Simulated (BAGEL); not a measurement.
**PBE0/def2-SVPD (density fitting with cc-pvqz-jkfit) run of SiHCl3 (trichlorosilane)**

What is the energy change on altering one bond length of SiHCl3 (trichlorosilane) at PBE0/def2-SVPD (density fitting with cc-pvqz-jkfit)? 

Program for the calculation: BAGEL 1.2.2.

9 further runs of the same task are left out: 5 that didn't finish, 4 set aside as unsound or not needed.

**Experimental background.**

From NIST CCCBDB, for the gas: dipole moment 0.86 D.

How close the calculation comes is told below.

## Step 1: The system as given

The species is SiHCl3 (5 atoms), meant as a singlet with charge 0. As SMILES, `Cl[SiH](Cl)Cl`. The shape is that of a PBE0-D4/def2-TZVP optimisation.

Bond lengths: Cl1–Si2 2.030 Å, Si2–Cl3 2.030 Å, Si2–Cl4 2.030 Å, Si2–H5 1.469 Å. Angles: Cl1–Si2–Cl3 109.5°, Cl1–Si2–Cl4 109.5°, Cl3–Si2–Cl4 109.5°, Cl1–Si2–H5 109.5°, Cl3–Si2–H5 109.4°, Cl4–Si2–H5 109.4°.

## Step 2: A single-point energy at PBE0/def2-SVPD (density fitting with cc-pvqz-jkfit)

File calc.json:

```json
{ "bagel": [

{
  "title": "molecule",
  "basis": "def2-svpd.json",
  "df_basis": "cc-pvqz-jkfit",
  "angstrom": "true",
  "geometry": [
    { "atom": "Cl", "xyz": [    1.690930,   -0.571430,    0.891880 ] },
    { "atom": "Si", "xyz": [   -0.081300,   -0.012690,    0.075440 ] },
    { "atom": "Cl", "xyz": [    0.017700,    1.933700,   -0.491290 ] },
    { "atom": "Cl", "xyz": [   -0.476020,   -1.170520,   -1.544190 ] },
    { "atom": "H", "xyz": [   -1.151310,   -0.179060,    1.068150 ] }
  ]
},
{
  "title": "ks",
  "xc_func": "pbe0"
},
{
  "title": "print",
  "file": "orbitals.molden",
  "orbitals": "true"
}

]}
```

The basis set def2-SVPD is read from a file made from the Basis Set Exchange's data (not shown).

On the command line:

```sh
BAGEL_NUM_THREADS=1 BAGEL calc.json > calc.out
```

Log:

```text
* using 1 threads per process

  ===============================================================
  ===============================================================

  *** Geometry ***

  { "atom" : "Cl", "xyz" : [      3.195395,     -1.079846,      1.685409 ] },
  { "atom" : "Si", "xyz" : [     -0.153635,     -0.023981,      0.142561 ] },
  { "atom" : "Cl", "xyz" : [      0.033448,      3.654163,     -0.928404 ] },
  { "atom" : "Cl", "xyz" : [     -0.899547,     -2.211962,     -2.918096 ] },
  { "atom" : "H", "xyz" : [     -2.175661,     -0.338374,      2.018511 ] },

  Number of auxiliary basis functions:      643

  Since a DF basis is specified, we compute 2- and 3-index integrals:
    o Being stored without compression. Storage requirement is 0.066 GB

  Number of basis functions:      113
  Number of electrons      :       66

    * METHOD: MOLECULE                             0.45

  *** Kohn-Sham DFT ***

    * Removing 9088 points whose weight is below 1.00e-10
    * Grid points: 65442

  === Nuclear Repulsion ===
   338.9908477643

       - DIIS with orbital gradients will be used.

  === KS iteration (pbe0 / def2-svpd.json) ===
      0      -1645.68508175          0.09601509           0.49
      1      -1642.31554274          0.09230352           0.47
      2      -1658.14169179          0.08534217           0.47
      3      -1668.75011958          0.02459166           0.48
      4      -1669.40757597          0.02138781           0.48
      5      -1669.73286474          0.00619251           0.49
      6      -1669.75608107          0.00357680           0.49
      7      -1669.76453643          0.00085438           0.48
      8      -1669.76512596          0.00021207           0.48
      9      -1669.76517164          0.00006473           0.49
     10      -1669.76517627          0.00000791           0.49
     11      -1669.76517634          0.00000381           0.49
     12      -1669.76517635          0.00000134           0.48
     13      -1669.76517635          0.00000024           0.48
     14      -1669.76517635          0.00000003           0.48
     15      -1669.76517635          0.00000002           0.49
     16      -1669.76517635          0.00000000           0.48
    * SCF iteration converged.

    * Permanent dipole moment:
           (    0.252124,     0.039275,    -0.233961) a.u.

    * METHOD: KS                                   8.58

    * METHOD: PRINT                                0.03

  ===============================================================
```

Wall time 9.3 s (1 thread of Arm Neoverse V1, shared host); peak memory 0.42 GiB.

## Step 3: The distorted shape at the same level

File dft.json:

```json
{ "bagel": [

{
  "title": "molecule",
  "basis": "def2-svpd.json",
  "df_basis": "cc-pvqz-jkfit",
  "angstrom": true,
  "geometry": [
    { "atom": "Cl", "xyz": [       1.611732,      -2.128501,       1.345252 ] },
    { "atom": "Si", "xyz": [      -0.160498,      -1.569761,       0.528812 ] },
    { "atom": "Cl", "xyz": [       0.017700,       1.933700,      -0.491290 ] },
    { "atom": "Cl", "xyz": [      -0.555218,      -2.727591,      -1.090818 ] },
    { "atom": "H", "xyz": [      -1.230508,      -1.736131,       1.521522 ] }
  ]
},

{ "title": "ks", "xc_func": "pbe0" },

{ "title": "print", "file": "orbitals.molden", "orbitals": true }

]}
```

The basis set def2-SVPD is read from a file made from the Basis Set Exchange's data (not shown).

On the command line:

```sh
BAGEL_NUM_THREADS=1 BAGEL dft.json > dft.out
```

Log:

```text
* using 1 threads per process

  ===============================================================
  ===============================================================

  *** Geometry ***

  { "atom" : "Cl", "xyz" : [      3.045732,     -4.022284,      2.542158 ] },
  { "atom" : "Si", "xyz" : [     -0.303297,     -2.966418,      0.999310 ] },
  { "atom" : "Cl", "xyz" : [      0.033448,      3.654163,     -0.928404 ] },
  { "atom" : "Cl", "xyz" : [     -1.049210,     -5.154400,     -2.061347 ] },
  { "atom" : "H", "xyz" : [     -2.325323,     -3.280812,      2.875260 ] },

  Number of auxiliary basis functions:      643

  Since a DF basis is specified, we compute 2- and 3-index integrals:
    o Being stored without compression. Storage requirement is 0.066 GB

  Number of basis functions:      113
  Number of electrons      :       66

    * METHOD: MOLECULE                             0.44

  *** Kohn-Sham DFT ***

    * Removing 7784 points whose weight is below 1.00e-10
    * Grid points: 66746

  === Nuclear Repulsion ===
   282.6761699157

       - DIIS with orbital gradients will be used.

  === KS iteration (pbe0 / def2-svpd.json) ===
      0      -1638.80789686          0.08939196           0.51
      1      -1568.58136204          0.11573282           0.51
      2      -1447.34476585          0.12293536           0.49
      3      -1660.66676818          0.08479296           0.49
      4      -1667.29353891          0.03736044           0.49
      5      -1668.86996647          0.02768891           0.49
      6      -1669.57227922          0.00698085           0.49
      7      -1669.54100031          0.00622964           0.50
      8      -1669.58419590          0.00510296           0.50
      9      -1669.61648313          0.00060548           0.50
     10      -1669.61663491          0.00046547           0.50
     11      -1669.61689135          0.00011583           0.50
     12      -1669.61690877          0.00001985           0.50
     13      -1669.61690919          0.00000963           0.50
     14      -1669.61690934          0.00000230           0.49
     15      -1669.61690936          0.00000091           0.50
     16      -1669.61690936          0.00000062           0.51
     17      -1669.61690936          0.00000088           0.50
     18      -1669.61690936          0.00000023           0.49
     19      -1669.61690936          0.00000012           0.50
     20      -1669.61690936          0.00000007           0.49
     21      -1669.61690936          0.00000003           0.48
     22      -1669.61690936          0.00000001           0.49
    * SCF iteration converged.

    * Permanent dipole moment:
           (    0.248191,     2.597813,    -0.859667) a.u.

    * METHOD: KS                                  11.76

    * METHOD: PRINT                                0.03

  ===============================================================
```

Wall time 13 s (1 thread of Arm Neoverse V1, shared host); peak memory 0.42 GiB.

## Step 4: Results

Level: PBE0/def2-SVPD (density fitting with cc-pvqz-jkfit).

| quantity | value |
| --- | --- |
| first shape: total energy | -1669.76518 Eh |
| first shape: dipole moment | 0.88 D |
| first shape: HOMO energy | -9.50 eV |
| first shape: LUMO energy | -0.38 eV |
| first shape: HOMO–LUMO gap | 9.12 eV |
| distorted shape: total energy | -1669.61691 Eh |
| distorted shape: dipole moment | 6.98 D |
| distorted shape: HOMO energy | -7.53 eV |
| distorted shape: LUMO energy | -5.34 eV |
| distorted shape: HOMO–LUMO gap | 2.18 eV |
| energy change with the Si2–Cl3 bond stretched from 2.030 to 3.653 Å | 4.035 eV |

One bond (distorted shape) is far stretched, which a spin-restricted single reference describes badly; a broken-symmetry solution may lie lower. With the Si2–Cl3 bond stretched from 2.030 to 3.653 Å the energy rises by 4.03 eV (93 kcal/mol). The first shape isn't relaxed at this level, so the change isn't measured from a minimum. A restricted reference can't describe the breaking bond well at this length. The measured dipole moment is 0.86 D (NIST CCCBDB); the computed value is 0.02 D (2.3 %) too high.
